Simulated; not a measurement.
**TiPd2: where the electrons are**

For TiPd2 at its listed geometry, this session asks how the density differs from that of free atoms, which states sit where, how compression changes the bonding charge, how the functional moves the density and where an added electron goes.

Program: an electronic-structure code. Level of theory: DFT LDA, scalar-relativistic, plane waves, PAW. These are calculated values, not measurements.

**1. The structure to begin with**

The structure is orthorhombic, space group Immm (No. 71). The conventional cell has a = 3.092 Å, b = 3.415 Å, c = 8.651 Å, α = 90.00°, β = 90.00°, γ = 90.00°. Ti (site symmetry mmm) has 10 Pd at 2.68 to 2.96 Å as nearest neighbours. Pd (site symmetry mm2) is surrounded by 5 Ti at 2.68 to 2.96 Å and 7 Pd at 2.73 to 3.09 Å.

As a file:

```xyz
3
Lattice="3.0925 0.0000 0.0000 0.0000 -3.4149 0.0000 -1.5462 1.7075 -4.3256" Properties=species:S:1:pos:R:3 pbc="T T T"
Ti    0.0000    0.0000    0.0000
Pd    0.0000    0.0000   -2.9617
Pd    1.5462   -1.7075   -1.3639
```

The structure comes from the Materials Project (structure only).

**2. Ground state at the listed geometry**

The input, input.yaml:

```yaml
crystal:
  lattice:
    - [3.09246326, 0.0, 0.0]
    - [0.0, -3.41491152, 0.0]
    - [-1.54623163, 1.70745576, -4.32556082]
  atoms:
    - { symbol: Ti, position: [0.0, 0.0, 0.0] }
    - { symbol: Pd, position: [0.34234387, 0.34234387, 0.68468774] }
    - { symbol: Pd, position: [0.65765613, 0.65765613, 0.31531226] }
basis:
  ecutwfc: 500
  fft_grid_basis: typed
kpoints:
  mp_grid: { grid: [12, 12, 12] }
hamiltonian:
  xc: lda
  pseudopotentials: { kind: paw }
scf:
  occupations: { method: gaussian, width: 0.05 }
output:
  forces: true
  stress: true
  eigenvalues: true
  bader: true
  write_density: true
  volumetric_format: npy
  elf: true
```

Started as:

```bash
dft run input.yaml --threads 1 --pin off --max-ram 2560MiB --backend cpu --events-out ev --progress --plain --runs-dir out
```

Log, cut to the lines that bear on the results:

```text
Warning: RAYON_NUM_THREADS=1 ignored (pool sized by the plan → 1); use --threads N
[...]
Pseudopotentials: kind: paw
Pseudopotential: Ti, paw, valence charge 12, recommended cutoff 420 eV (normal), Ti.paw
Pseudopotential: Pd, paw, valence charge 18, recommended cutoff 420 eV (normal), Pd.paw
Functional definition: SPW92
[...]
Crystal: 3 atoms, lattice volume = 45.680 Å³
Basis set: ecut = 500 eV, 1165 PW (Γ)
Bands: 29, of which v1, the nominal top of the filled ones, is band 24 counted from 1 (23 counted from 0)
Symmetry: 8 space group operations
Space group: Immm (ITA 71), of the structure as read, at distance tolerance 3.6e-5 Å
k-points: 280 of 1728
[...]
SCF iter   1: F=—  HF=-16141.410874 eV  |F-HF|=—  |Δ(HF+E_count)|=         —  Δρ=1.37e-2  dr2=1.03e-1  ethr=1.77e-3  ⟨swp⟩=5.8  Hψ=30276  notcnv=0
[...]
SCF iter   6: F=-16141.397262 eV  HF=-16141.397262 eV  |F-HF|=1.79e-8  |Δ(HF+E_count)|=   8.04e-8  Δρ=9.31e-6  dr2=3.62e-8  ethr=2.08e-10  ⟨swp⟩=6.8  Hψ=31859  notcnv=0
[...]
SCF converged after 6 iterations
Free energy (F): -16141.397262 eV
[...]
E sigma→0 (E₀):  -16141.396405 eV
Entropy (-TS):   -0.001714 eV (-0.571 meV/atom)
Fermi energy:    17.888937 eV
[...]
--- Forces (eV/Å), atoms counted from 1 ---
  atom   1  Ti     0.00000000     0.00000000     0.00000000
  atom   2  Pd     0.00000000     0.00000000    -0.06867269
  atom   3  Pd     0.00000000     0.00000000     0.06867269
[...]
--- Stress (GPa, compression-positive) ---
       -9.854774       0.000000       0.000000
        0.000000      -8.406668       0.000000
        0.000000       0.000000      -9.940290
  P = ⅓ Tr σ = -9.4006 GPa (-94.006 kbar)
--- Band table (eV; the first three rows and the last of 280) ---
[...]
--- Bader charges: 3 sites ---
  site symbol  charge [e]  shift [e]
     0     Ti      1.3863     0.0037
     1     Pd     -0.6933     0.0018
     2     Pd     -0.6930     0.0018
  estimated error of the sums over rays = 4.5e-4 e
```

It took 70 s on 1 thread of Arm Neoverse N1, shared host; peak memory 0.56 GiB.

**3. The fields of the base run**

Axes a, b and c in the maps are those of this run's conventional cell (a, b, c = 3.092, 3.415, 8.651 Å).

Density in a lattice plane of the grid's cell (edges 3.09 and 8.65 Å, at 0.000 of the third edge), which holds Ti and Pd.

Ten even steps from '0' (0.14 e/Å³) to '9' (13.82 e/Å³):
```
42000002
00000000
00000000
00000000
10000000
75000005
97100017
53000003
00000000
00000000
00000000
53000003
97100017
75000005
10000000
00000000
00000000
00000000
42000002
75000005
```
Columns run along the first of these edges and rows up along the second, over one cell in 8 and 20 even steps from the bottom left corner. Atoms in the plane (fractional): Ti at (0.00, 0.00), Pd at (0.00, 0.66), Pd at (0.00, 0.34).

ELF in the same plane.

Values, 12 rows by 6 columns:
```
0.55 0.24 0.13 0.29 0.13 0.24
0.29 0.26 0.23 0.21 0.23 0.26
0.46 0.33 0.18 0.20 0.18 0.33
0.25 0.52 0.26 0.22 0.26 0.52
0.53 0.42 0.27 0.30 0.27 0.42
0.22 0.27 0.31 0.24 0.31 0.27
0.53 0.42 0.27 0.30 0.27 0.42
0.25 0.52 0.26 0.22 0.26 0.52
0.46 0.33 0.18 0.20 0.18 0.33
0.29 0.26 0.23 0.21 0.23 0.26
0.55 0.24 0.13 0.29 0.13 0.24
0.00 0.56 0.10 0.18 0.10 0.56
```
Columns run along the first of these edges and rows up along the second, over one cell in 6 and 12 even steps from the bottom left corner. Atoms in the plane (fractional): Ti at (0.00, 0.00), Pd at (0.00, 0.66), Pd at (0.00, 0.34).

Both are smooth fields of the valence electrons: close to the nuclei they are not physical.

The reference for the deformation density is the superposition of neutral spherical atoms (taken from a run stopped after its first cycle, not shown).

Deformation density: the crystal less neutral atoms. These are valence pseudo-densities (PAW): inside the atomic spheres they are not the true ones.

Deformation density in a lattice plane of the grid's cell (edges 3.09 and 4.90 Å, at 0.000 of the third edge), which holds Ti.

Ten even steps from ' ' (-239.14 × 10⁻³ e/Å³) to '@' (46.75 × 10⁻³ e/Å³):
```
--======++##%%%%%%%%##**====++==
********##%%%%@@@@%%%%##********
####%%%%@@@@@@@@@@@@%%%%########
%%%%@@@@@@@@@@@@@@@@@@@@%%%%%%%%
@@@@@@@@@@@@@@@@@@@@@@@@@@@@%%@@
@@@@@@@@@@@@@@@@@@@@@@@@@@@@@@@@
@@@@@@%%%%%%%%%%@@@@@@@@@@@@@@@@
@@@@@@%%####%%%%@@@@@@@@@@@@@@@@
@@@@%%%%####%%@@@@@@@@@@@@@@@@@@
@@@@@@%%%%%%@@@@@@@@@@%%%%%%@@@@
@@@@@@@@@@@@@@@@@@@@%%####%%%%@@
@@@@@@@@@@@@@@@@@@%%%%####%%@@@@
@@@@@@@@@@@@@@@@@@%%%%%%%%%%@@@@
@@@@@@@@@@@@@@@@@@@@@@@@@@@@@@@@
@@@@%%@@@@@@@@@@@@@@@@@@@@@@@@@@
%%%%%%%%%%@@@@@@@@@@@@@@@@@@@@%%
##########%%%%@@@@@@@@@@@@%%%%##
**********##%%%%@@@@%%%%##******
--==++====**##%%%%%%%%##++======
  ::--::==**##%%%%%%##**==::--::
```
Columns run along the first of these edges and rows up along the second, over one cell in 16 and 20 even steps from the bottom left corner. Atoms in the plane (fractional): Ti at (0.00, 0.00).

Pd–Ti (2.68 Å): Δρ is +0.07 e/Å³ at the midpoint.
Pd–Pd (2.73 Å): Δρ is +0.05 e/Å³ at the midpoint.
Pd–Pd (2.80 Å): Δρ is +0.04 e/Å³ at the midpoint.
Outside the cores the largest gain is 0.07 e/Å³, 1.4 Å from a Ti nucleus, and the largest loss 0.1 e/Å³, at the edge of the Pd core regions.
The rearranged charge, half the integral of |Δρ|, is about 0.39 e an atom.
Bader charges: Ti +1.39 and Pd −0.69 e.

**4. Energy-resolved densities and projections**

The windows are set from the levels of the base run, in eV from its Fermi level.

input.yaml, as its differences from that of step 2:

```diff
@@ -19,9 +19,26 @@
   occupations: { method: gaussian, width: 0.05 }
+  n_extra_bands: 6
 output:
   forces: true
-  stress: true
+  stress: false
   eigenvalues: true
-  bader: true
-  write_density: true
+  bader: false
+  write_density: false
   volumetric_format: npy
-  elf: true
+  band_densities:
+    - { e_range: [-0.25, 0.25] }
+    - { e_range: [-1.2, 0.0] }
+    - { e_range: [0.0, 1.2] }
+    - { e_range: [-7.23, -4.81] }
+    - { e_range: [-4.81, -2.4] }
+  dos:
+    e_range: [-30, 8]
+    de: 0.02
+    method: { smearing: { sigma: 0.03, scheme: gaussian } }
+    projected: { site_lists: { Pd: [Pd], Ti: [Ti] } }
+checkpoint:
+  read: start.run
+  write: ck
+  compress: false
+  write_wavefunctions: false
+  write_every: 100000
```

Started as:

```bash
dft run input.yaml --threads 1 --pin off --max-ram 2560MiB --backend cpu --events-out ev --progress --plain --runs-dir out
```

Log, cut to the lines that bear on the results:

```text
Warning: RAYON_NUM_THREADS=1 ignored (pool sized by the plan → 1); use --threads N
scf.n_extra_bands = 6 over 24 filled bands (N_el = 48.0): the run solves 30 bands
[...]
[... 4 set-up lines as earlier in the session ...]
[...]
Crystal: 3 atoms, lattice volume = 45.680 Å³
Basis set: ecut = 500 eV, 1165 PW (Γ)
Bands: 30, of which v1, the nominal top of the filled ones, is band 24 counted from 1 (23 counted from 0)
[... 2 set-up lines as earlier in the session ...]
k-points: 280 of 1728
[...]
NSCF: frozen V_eff on 3 k-points
SCF converged after 2 iterations
Free energy (F): -16141.397262 eV
[...]
E sigma→0 (E₀):  -16141.396405 eV
Entropy (-TS):   -0.001714 eV (-0.571 meV/atom)
Fermi energy:    17.888958 eV
[...]
--- Forces (eV/Å), atoms counted from 1 ---
  atom   1  Ti     0.00000000     0.00000000     0.00000000
  atom   2  Pd     0.00000000     0.00000000    -0.06868560
  atom   3  Pd     0.00000000     0.00000000     0.06868560
[...]
--- Band table (eV; the first three rows and the last of 280) ---
[...]
--- Band densities, each state counted as filled ---
  window                                       electrons  max residual (eV)  cut levels
  e_range: [-0.25, 0.25]                        0.893519             4.6e-4           0
  e_range: [-1.2, 0]                            3.138889             2.9e-6           0
  e_range: [0, 1.2]                             2.680556             4.9e-4           0
  e_range: [-7.23, -4.81]                       1.935185             2.2e-6           0
  e_range: [-4.81, -2.4]                       13.880787             2.4e-6           0
```

It took 33 s on 1 thread of Arm Neoverse N1, shared host; peak memory 0.57 GiB.

```tsv
window (eV from the Fermi level)	what it holds	electrons a cell	main Löwdin character
−7.2 to −4.8 eV	the lower third of the occupied valence band	1.94	Pd 4d (55 %) and Ti 4s (30 %)
−4.8 to −2.4 eV	the middle third of the occupied valence band	13.88	Pd 4d (85 %) and Ti 3d (10 %)
−1.2 to 0.0 eV	the filled states just under the Fermi level	3.14	Pd 4d (50 %) and Ti 3d (45 %)
−0.25 to +0.25 eV	the states at the Fermi level	0.89	Ti 3d (75 %) and Pd 4d (20 %)
0.0 to +1.2 eV	the empty states just over the Fermi level	2.68	Ti 3d (80 %) and Pd 4d (20 %)
```

Density of the states at the Fermi level, scaled to one electron a cell, in a lattice plane of the grid's cell (edges 3.09 and 4.90 Å, at 0.000 of the third edge), which holds Ti.

Ten even steps from ' ' (7.74 × 10⁻³ per Å³) to '@' (362.30 × 10⁻³ per Å³):
```
%%**--..                ..::++##
++--..                  ..::==++
::..                      ..::::
                            ..  
                                
                                
                                
                                
                                
                                
                                
                                
                                
                                
                                
    ..                          
::::::..                      ..
++++==::..                  ..--
%%##++::..                ..--**
@@%%++::                  ::++%%
```
Columns run along the first of these edges and rows up along the second, over one cell in 16 and 20 even steps from the bottom left corner. Atoms in the plane (fractional): Ti at (0.00, 0.00).

Löwdin projections on the PAW files' atomic orbitals give Ti 3d (75 %) and Pd 4d (20 %). In space (atomic cells sized by Bader volumes) the density divides as Pd about 55 % and Ti about 45 %. The two measures cut space differently, so they differ for states that reach between the atoms. 

(Part 1 of 2 ends here.)
